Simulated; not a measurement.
# C6H3FGe: a spread of methods and bases, part 2 of 2

Gaussian basis; the settings change from run to run. Earlier steps stand in the parts before.

### 7 r2SCAN0/def2-SVP

Options: D4 dispersion.

File in.yaml:

```yaml
crystal:
  periodic: [false, false, false]
  atoms:
    - {symbol: C, position_ang: [-0.638024, -0.221730, 2.884398]}
    - {symbol: C, position_ang: [-0.610203, -0.079919, 1.689753]}
    - {symbol: Ge, position_ang: [-0.538497, 0.136181, -0.178432]}
    - {symbol: F, position_ang: [-2.130346, 0.550243, -0.706073]}
    - {symbol: C, position_ang: [0.597096, 1.554168, -0.670123]}
    - {symbol: C, position_ang: [1.337483, 2.451794, -0.976968]}
    - {symbol: C, position_ang: [-0.064154, -1.465599, -1.045217]}
    - {symbol: C, position_ang: [0.255562, -2.489172, -1.591242]}
    - {symbol: H, position_ang: [-0.667596, -0.346291, 3.942959]}
    - {symbol: H, position_ang: [1.989607, 3.249679, -1.250900]}
    - {symbol: H, position_ang: [0.534372, -3.396254, -2.077454]}
basis:
  gaussian: {orbitals: def2-SVP}
hamiltonian: {xc: {name: r2SCAN0}, dispersion: d4}
output: {forces: true}
```

Launch:

```sh
$ dft run in.yaml --threads 4 --pin off --events-out ev --progress --plain --max-ram 11315MiB
```

Output:

```text
Functional definition: r2SCAN0
  name "r2SCAN0"
  cite "Bursch, Neugebauer, Ehlert & Grimme, J. Chem. Phys. 156, 134105 (2022) doi:10.1063/5.0086040"
  cite "Furness, Kaplan, Ning, Perdew & Sun, J. Phys. Chem. Lett. 11, 8208 (2020) doi:10.1021/acs.jpclett.0c02405"
  cite "Furness, Kaplan, Ning, Perdew & Sun, J. Phys. Chem. Lett. 11, 9248 (2020) doi:10.1021/acs.jpclett.0c03077"
  parent r2scan
  parameter a = 0.25
  parameter k0 = 0.174
  parameter k1 = 0.065
  parameter a1 = 4.9479
  exchange = (1 - a)*r2scan_x(k0 = k0, k1 = k1, a1 = a1) + a*exact_x
  correlation = r2scan_c
1469 factors; integrals over basis functions are off by at most 1.3e-3 eV
mean field evaluation 1: about -65471.1568 eV, gradient 6.1e1 eV
mean field evaluation 2: about -65471.2924 eV, gradient 6.6e1 eV
mean field evaluation 4: about -65479.8490 eV, gradient 5.6e0 eV
mean field evaluation 8: about -65480.1572 eV, gradient 4.1e-1 eV
mean field evaluation 16: about -65480.1572 eV, gradient 1.3e-4 eV
mean field -65480.15715767 eV, -2406.3513914997 hartree, gradient 2.7e-5 eV, S^2 0.000000; 0 other end points of the search recorded, 0 dependent functions left out
the calculation of the forces begins
reference -65480.15716627 eV, -2406.3513918157 hartree; 40, 40 occupied and 105, 105 virtual orbitals, 1469 factors
Total energy: -65480.24852603 eV, -2406.3547492250 hartree
Atom 0 at    -0.638024    -0.221730     2.884398 Å, force    -0.017345    -0.060736     0.521015 eV/Å
Atom 1 at    -0.610203    -0.079919     1.689753 Å, force     0.026690     0.100860    -0.861282 eV/Å
Atom 2 at    -0.538497     0.136181    -0.178432 Å, force     0.004803    -0.001303     0.001452 eV/Å
Atom 3 at    -2.130346     0.550243    -0.706073 Å, force     0.082300    -0.021406     0.027438 eV/Å
Atom 4 at     0.597096     1.554168    -0.670123 Å, force    -0.528735    -0.650731     0.223939 eV/Å
Atom 5 at     1.337483     2.451794    -0.976968 Å, force     0.318776     0.394173    -0.135879 eV/Å
Atom 6 at    -0.064154    -1.465599    -1.045217 Å, force    -0.224406     0.738484     0.396556 eV/Å
Atom 7 at     0.255562    -2.489172    -1.591242 Å, force     0.134673    -0.446596    -0.240452 eV/Å
Atom 8 at    -0.667596    -0.346291     3.942959 Å, force    -0.006108    -0.028086     0.236769 eV/Å
Atom 9 at     1.989607     3.249679    -1.250900 Å, force     0.146491     0.178385    -0.061156 eV/Å
Atom 10 at     0.534372    -3.396254    -2.077454 Å, force     0.062862    -0.203045    -0.108402 eV/Å
Dipole moment:     0.528814    -0.137402     0.175242 e Å
```

It took 2.5 s on 4 threads of Intel Xeon 6975P-C, shared host; peak memory 0.45 GiB.

Largest force 0.868 eV/Å, dipole 2.76 D.

### 8 r2SCANh/ANO-RCC-VTZP

Set apart from the defaults: charge +1, multiplicity 2, atoms shaken by 0.08 Å.

File in.yaml:

```yaml
crystal:
  periodic: [false, false, false]
  atoms:
    - {symbol: C, position_ang: [-0.532604, -0.149047, 2.926337]}
    - {symbol: C, position_ang: [-0.712299, -0.073386, 1.705840]}
    - {symbol: Ge, position_ang: [-0.547205, 0.208816, -0.192439]}
    - {symbol: F, position_ang: [-2.173389, 0.455544, -0.711412]}
    - {symbol: C, position_ang: [0.504476, 1.541267, -0.606051]}
    - {symbol: C, position_ang: [1.313467, 2.525451, -0.977067]}
    - {symbol: C, position_ang: [-0.088576, -1.482028, -1.010474]}
    - {symbol: C, position_ang: [0.321196, -2.554342, -1.684784]}
    - {symbol: H, position_ang: [-0.739529, -0.264806, 4.131848]}
    - {symbol: H, position_ang: [2.041538, 3.217796, -1.198448]}
    - {symbol: H, position_ang: [0.486028, -3.373245, -2.073639]}
basis:
  gaussian: {orbitals: ANO-RCC-VTZP}
total_charge: 1
magnetization: {spin_polarized: true, initial_magnetization: 1}
hamiltonian: {xc: {name: r2SCANh}}
```

Same command.

Output:

```text
Functional definition: r2SCANh
  name "r2SCANh"
  cite "Bursch, Neugebauer, Ehlert & Grimme, J. Chem. Phys. 156, 134105 (2022) doi:10.1063/5.0086040"
  cite "Furness, Kaplan, Ning, Perdew & Sun, J. Phys. Chem. Lett. 11, 8208 (2020) doi:10.1021/acs.jpclett.0c02405"
  cite "Furness, Kaplan, Ning, Perdew & Sun, J. Phys. Chem. Lett. 11, 9248 (2020) doi:10.1021/acs.jpclett.0c03077"
  parent r2scan
  parameter a = 0.1
  parameter k0 = 0.174
  parameter k1 = 0.065
  parameter a1 = 4.9479
  exchange = (1 - a)*r2scan_x(k0 = k0, k1 = k1, a1 = a1) + a*exact_x
  correlation = r2scan_c
2068 factors; their error is unknown
mean field evaluation 1: about -66070.5388 eV, gradient 6.0e1 eV
mean field evaluation 2: about -65997.0217 eV, gradient 1.3e2 eV
mean field evaluation 4: about -66081.3799 eV, gradient 2.2e1 eV
mean field evaluation 8: about -66084.4421 eV, gradient 3.9e0 eV
mean field evaluation 16: about -66084.5832 eV, gradient 1.8e-1 eV
mean field evaluation 32: about -66084.6314 eV, gradient 2.2e-5 eV
mean field evaluation 64: about -66084.3846 eV, gradient 2.2e0 eV
mean field -66084.63137816 eV, -2428.5654093753 hartree, gradient 7.7e-6 eV, S^2 0.761773; 10 other end points of the search recorded, 0 dependent functions left out
reference -66084.63140359 eV, -2428.5654103101 hartree; 40, 39 occupied and 255, 256 virtual orbitals, 2068 factors
Total energy: -66084.63140359 eV, -2428.5654103101 hartree
Relativity: scalar
```

Wall time 1.8 min (4 threads of Intel Xeon 6975P-C, shared host); peak memory 2.6 GiB.

⟨S²⟩ 0.762.

### 9 revPBE0/def2-mTZVPP

Options: D3(BJ) dispersion.

File in.yaml:

```yaml
crystal:
  periodic: [false, false, false]
  atoms:
    - {symbol: C, position_ang: [-0.638024, -0.221730, 2.884398]}
    - {symbol: C, position_ang: [-0.610203, -0.079919, 1.689753]}
    - {symbol: Ge, position_ang: [-0.538497, 0.136181, -0.178432]}
    - {symbol: F, position_ang: [-2.130346, 0.550243, -0.706073]}
    - {symbol: C, position_ang: [0.597096, 1.554168, -0.670123]}
    - {symbol: C, position_ang: [1.337483, 2.451794, -0.976968]}
    - {symbol: C, position_ang: [-0.064154, -1.465599, -1.045217]}
    - {symbol: C, position_ang: [0.255562, -2.489172, -1.591242]}
    - {symbol: H, position_ang: [-0.667596, -0.346291, 3.942959]}
    - {symbol: H, position_ang: [1.989607, 3.249679, -1.250900]}
    - {symbol: H, position_ang: [0.534372, -3.396254, -2.077454]}
basis:
  gaussian: {orbitals: def2-mTZVPP}
hamiltonian: {xc: {name: revPBE0}, dispersion: d3bj}
output: {forces: true}
```

Launched as before.

Output:

```text
Functional definition: revPBE0
  name "revPBE0"
  cite "Zhang & Yang, Phys. Rev. Lett. 80, 890 (1998) doi:10.1103/PhysRevLett.80.890"
  cite "Adamo & Barone, J. Chem. Phys. 110, 6158 (1999) doi:10.1063/1.478522"
  cite "Perdew, Burke & Ernzerhof, Phys. Rev. Lett. 77, 3865 (1996) doi:10.1103/PhysRevLett.77.3865"
  parameter a = 0.25
  parameter kappa = 1.245
  parameter beta = 0.06672455060314922
  exchange = (1 - a)*pbe_x(kappa = kappa, mu = beta*pi^2/3) + a*exact_x
  correlation = pbe_c(beta = beta)
1744 factors; integrals over basis functions are off by at most 7.5e-4 eV
mean field evaluation 1: about -65483.1609 eV, gradient 7.8e1 eV
mean field evaluation 2: about -65481.3608 eV, gradient 8.8e1 eV
mean field evaluation 4: about -65495.7100 eV, gradient 5.6e0 eV
mean field evaluation 8: about -65496.0252 eV, gradient 1.3e0 eV
mean field evaluation 16: about -65496.0288 eV, gradient 1.3e-4 eV
mean field -65496.02879765 eV, -2406.9346635109 hartree, gradient 2.7e-5 eV, S^2 0.000000; 0 other end points of the search recorded, 0 dependent functions left out
the calculation of the forces begins
reference -65496.02883924 eV, -2406.9346650392 hartree; 40, 40 occupied and 149, 149 virtual orbitals, 1744 factors
Total energy: -65496.59559819 eV, -2406.9554930466 hartree
Atom 0 at    -0.638024    -0.221730     2.884398 Å, force    -0.004789    -0.037197     0.308860 eV/Å
Atom 1 at    -0.610203    -0.079919     1.689753 Å, force     0.014435     0.013146    -0.131985 eV/Å
Atom 2 at    -0.538497     0.136181    -0.178432 Å, force     0.126162    -0.032861     0.041697 eV/Å
Atom 3 at    -2.130346     0.550243    -0.706073 Å, force    -0.305762     0.079536    -0.101310 eV/Å
Atom 4 at     0.597096     1.554168    -0.670123 Å, force    -0.072980    -0.105111     0.038758 eV/Å
Atom 5 at     1.337483     2.451794    -0.976968 Å, force     0.193175     0.230860    -0.078398 eV/Å
Atom 6 at    -0.064154    -1.465599    -1.045217 Å, force    -0.024979     0.113555     0.065826 eV/Å
Atom 7 at     0.255562    -2.489172    -1.591242 Å, force     0.084710    -0.264485    -0.140011 eV/Å
Atom 8 at    -0.667596    -0.346291     3.942959 Å, force    -0.002427     0.000923    -0.004075 eV/Å
Atom 9 at     1.989607     3.249679    -1.250900 Å, force    -0.004246    -0.001591    -0.000103 eV/Å
Atom 10 at     0.534372    -3.396254    -2.077454 Å, force    -0.003298     0.003224     0.000740 eV/Å
Dipole moment:     0.502742    -0.130620     0.166591 e Å
```

It took 2.5 s on 4 threads of Intel Xeon 6975P-C, shared host; peak memory 0.58 GiB.

Largest force 0.332 eV/Å, dipole 2.62 D.

### 10 B3LYP5/def2-mTZVP

This run has atoms shaken by 0.08 Å, a point charge of 0.50 e beside it, relativity set to scalar.

File in.yaml:

```yaml
crystal:
  periodic: [false, false, false]
  atoms:
    - {symbol: C, position_ang: [-0.624231, -0.291539, 2.772123]}
    - {symbol: C, position_ang: [-0.671203, -0.089381, 1.656643]}
    - {symbol: Ge, position_ang: [-0.503878, 0.086391, -0.187759]}
    - {symbol: F, position_ang: [-2.106603, 0.521938, -0.694152]}
    - {symbol: C, position_ang: [0.684660, 1.575483, -0.810819]}
    - {symbol: C, position_ang: [1.440441, 2.439960, -1.004793]}
    - {symbol: C, position_ang: [-0.059319, -1.391286, -1.218640]}
    - {symbol: C, position_ang: [0.164813, -2.535543, -1.518421]}
    - {symbol: H, position_ang: [-0.711790, -0.511893, 4.006783]}
    - {symbol: H, position_ang: [1.958131, 3.393886, -1.301359]}
    - {symbol: H, position_ang: [0.488081, -3.441596, -1.988578]}
basis:
  gaussian: {orbitals: def2-mTZVP, point_charges: [{charge: 0.50, position_ang: [5.046, 0.719, 0.936]}]}
hamiltonian: {xc: {name: B3LYP5}, pseudopotentials: {relativity: scalar}}
```

Same command.

Output:

```text
Functional definition: B3LYP5
  name "B3LYP5"
  cite "Stephens, Devlin, Chabalowski & Frisch, J. Phys. Chem. 98, 11623 (1994) doi:10.1021/j100096a001"
  cite "Becke, Phys. Rev. A 38, 3098 (1988) doi:10.1103/PhysRevA.38.3098"
  cite "Lee, Yang & Parr, Phys. Rev. B 37, 785 (1988) doi:10.1103/PhysRevB.37.785"
  cite "Vosko, Wilk & Nusair, Can. J. Phys. 58, 1200 (1980) doi:10.1139/p80-159"
  parameter a0 = 0.2
  parameter ax = 0.72
  parameter ac = 0.81
  exchange = (1 - a0 - ax)*slater_x + ax*b88_x + a0*exact_x
  correlation = (1 - ac)*vwn5_c + ac*lyp_c
1763 factors; their error is unknown
mean field evaluation 1: about -65949.1130 eV, gradient 9.2e1 eV
mean field evaluation 2: about -65937.2513 eV, gradient 1.2e2 eV
mean field evaluation 4: about -65966.8043 eV, gradient 1.4e1 eV
mean field evaluation 8: about -65967.2401 eV, gradient 2.5e-1 eV
mean field evaluation 16: about -65967.4066 eV, gradient 9.3e-4 eV
mean field -65967.40661174 eV, -2424.2574786672 hartree, gradient 2.4e-5 eV, S^2 0.000000; 0 other end points of the search recorded, 0 dependent functions left out
reference -65967.40693090 eV, -2424.2574903962 hartree; 40, 40 occupied and 138, 138 virtual orbitals, 1763 factors
Total energy: -65967.40693090 eV, -2424.2574903962 hartree
Relativity: scalar
```

Wall time 1.6 s (4 threads of Intel Xeon 6975P-C, shared host); peak memory 0.52 GiB.

### 11 The runs in one table

| level | charge | multiplicity | geometry | functions | energy (eV) | time |
| --- | --- | --- | --- | --- | --- | --- |
| revPBE/def2-mTZVP | 1 | 2 | shaken, point charge | 178 | -65487.016 | 9 s |
| r2SCAN50/def2-SVP | 0 | 1 | relaxed | 145 | -65478.562 | 3.4 s |
| revPBE0/cc-pVTZ-DK | 0 | 1 | relaxed, point charge | 295 | -66094.621 | 12 s |
| revPBE/def2-SVP | 0 | 1 | relaxed, point charge | 145 | -65481.058 | 3.4 s |
| PBE-QIDH/def2-TZVP | 0 | 1 | relaxed | 283 | -65477.026 | 6 s |
| r2SCAN0/def2-SVP | 0 | 1 | relaxed | 145 | -65480.249 | 2.5 s |
| r2SCANh/ANO-RCC-VTZP | 1 | 2 | shaken | 295 | -66084.631 | 1.8 min |
| revPBE0/def2-mTZVPP | 0 | 1 | relaxed | 189 | -65496.596 | 2.5 s |
| B3LYP5/def2-mTZVP | 0 | 1 | shaken, point charge | 178 | -65967.407 | 1.6 s |

### 12 Results

What follows sums up all 2 parts.

```
                                         quantity                          value
                                             runs                              9
                                         quickest       B3LYP5/def2-mTZVP, 1.6 s
                                          slowest  r2SCANh/ANO-RCC-VTZP, 1.8 min
spread of total energies, same state and geometry                        19.6 eV
                  dipole, same state and geometry                 2.62 to 2.76 D
```

In words: Run time spans a factor of 67, from B3LYP5/def2-mTZVP to r2SCANh/ANO-RCC-VTZP. The jobs differ in tasks and options as well as level. At the PBE0-D4/def2-TZVP geometry and in the same state, the sound runs without point charges leave forces up to 0.87 eV/Å (r2SCAN0/def2-SVP).
